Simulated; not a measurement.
Here is a calculation.

The input input.yaml:

```yaml
crystal:
  lattice:
    - [3.068399, 0.0, 0.0]
    - [0.0, 3.068399, 0.0]
    - [0.0, 0.0, 3.068399]
  atoms:
    - { symbol: Ta, position: [0.0, 0.0, 0.0] }
    - { symbol: Co, position: [0.5, 0.5, 0.5], spin: 2.0 }
hamiltonian:
  xc: hse06
  pseudopotentials: { kind: paw }
magnetization:
  spin_polarized: true
kpoints:
  mp_grid: { grid: [5, 5, 5] }
scf:
  occupations: { method: fermi_dirac, width: 0.05 }
output:
  forces: true
  stress: true
  eigenvalues: true
relax:
  f_tol: 0.01
  max_steps: 40
  cell: { stress_tol: 0.05 }
```

Potentials or basis: built-in PAW.

Run with:

```console
$ dft run input.yaml --threads 2 --pin off --max-ram 5632MiB --backend cpu --events-out ev --progress --plain --runs-dir out
```

Question: Predict the absolute moment.

Answer: 2.20 μB per cell.

Question: Estimate the site moments.

Answer: Ta +0.12; Co +1.91 μB.

Question: Predict the space group after relaxing (to 0.05 Å).

Answer: Pm-3m (No. 221).

Question: Predict the band gap on the k mesh.

Answer: 0.43 eV, indirect (least direct gap 0.77 eV).

Final structure:
```cif
data_structure
_symmetry_space_group_name_H-M 'P 1'
_symmetry_Int_Tables_number 1
_cell_length_a 3.0888
_cell_length_b 3.0888
_cell_length_c 3.0888
_cell_angle_alpha 90.000
_cell_angle_beta 90.000
_cell_angle_gamma 90.000
_cell_volume 29.47
loop_
_atom_site_label
_atom_site_type_symbol
_atom_site_fract_x
_atom_site_fract_y
_atom_site_fract_z
_atom_site_occupancy
Ta1 Ta 0.00000 0.00000 0.00000 1
Co1 Co 0.50000 0.50000 0.50000 1
```

Caveat: the magnetic or orbital state may not be the lowest; odd divisions of the mesh miss points on the zone boundary, where band edges often lie, so the gap on the mesh can be too wide; the plane-wave basis is chosen anew once the cell has moved, so the energies of steps on either side of that aren't comparable; spin-orbit coupling is left out, which moves the levels of the heavy elements. A k mesh can miss the band edges.

Timing: a run of the HSE06 cell relaxation behind this (2 atoms in its input) took 1.9 min on 2 threads of Arm Neoverse V1, with a peak memory of 0.85 GiB. The host was shared with other jobs. The program was a development build.
